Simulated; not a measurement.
The system is EuP2Pd2.

```
Eu Pd P
1.0
    -2.09318    2.09318    4.89870
     2.09318   -2.09318    4.89870
     2.09318    2.09318   -4.89870
Eu Pd P
1 2 2
Cartesian
  0.0000 0.0000 0.0000
  0.0000 2.0932 2.4494
  2.0932 0.0000 2.4494
  0.0000 0.0000 6.0006
  0.0000 0.0000 3.7968
```

The cell is a database's computed one.

| Quantity | Value |
| --- | --- |
| Program | unnamed code |
| Task | relaxation of cell and atoms |
| Functional | PBEsol |
| Potentials or basis | built-in PAW |
| Cutoff | 420 eV (not typed: the program's choice for these potentials) |
| k mesh | 9 × 9 × 9 |
| Occupations | fermi-dirac, width 0.05 eV |
| Spin | collinear spin, ferromagnetic start |
| Starting moments | [7.0, 0.0, 0.0, 0.0, 0.0] μB |

At the start: volume 17.17 Å³/atom.

Task: How do energy, volume and symmetry change on relaxing?

Result: It ends after 5 steps and the volume is 16.52 Å³/atom (-3.8 %); space group I4/mmm (No. 139, to 0.05 Å); moment 6.69 μB per cell.

Step by step:
```
step  energy change (eV)  largest force (eV/Å)  volume (Å³)
   1              0.0000                0.3591        85.85
   2             -0.0551                0.0437        82.05
   3             -0.0564                0.0567        82.59
   4             -0.0566                0.0009        82.61
   5             -0.0554                0.0010        82.61
```

Final structure:
```
CELL_PARAMETERS angstrom
-2.05488 2.05488 4.89075
2.05488 -2.05488 4.89075
2.05488 2.05488 -4.89075
ATOMIC_POSITIONS crystal
Eu 0.00000 0.00000 0.00000
Pd 0.75000 0.25000 0.50000
Pd 0.25000 0.75000 0.50000
P 0.61293 0.61293 0.00000
P 0.38707 0.38707 0.00000
```

Caveat: the plane-wave basis is chosen anew once the cell has moved, so the energies of steps on either side of that aren't comparable; a cell with one magnetic atom can't hold antiferromagnetic order, which such compounds often take; without U or exact exchange the f levels are misplaced, which can shift volumes; the PAW data sets come from PBE, with cores solved anew for the run's functional, which leaves a small shift of forces and pressure.

A run of the PBEsol cell relaxation behind this (5 atoms in its input) took 2.3 min of wall time on one thread of Intel Xeon at 2.3 GHz, with a peak memory of 0.74 GiB. Launch command: `dft run input.yaml --threads 1 --pin off --max-ram 3584MiB --backend cpu --events-out ev --progress --plain --runs-dir out`. The host was shared with other jobs. The program was a development build.
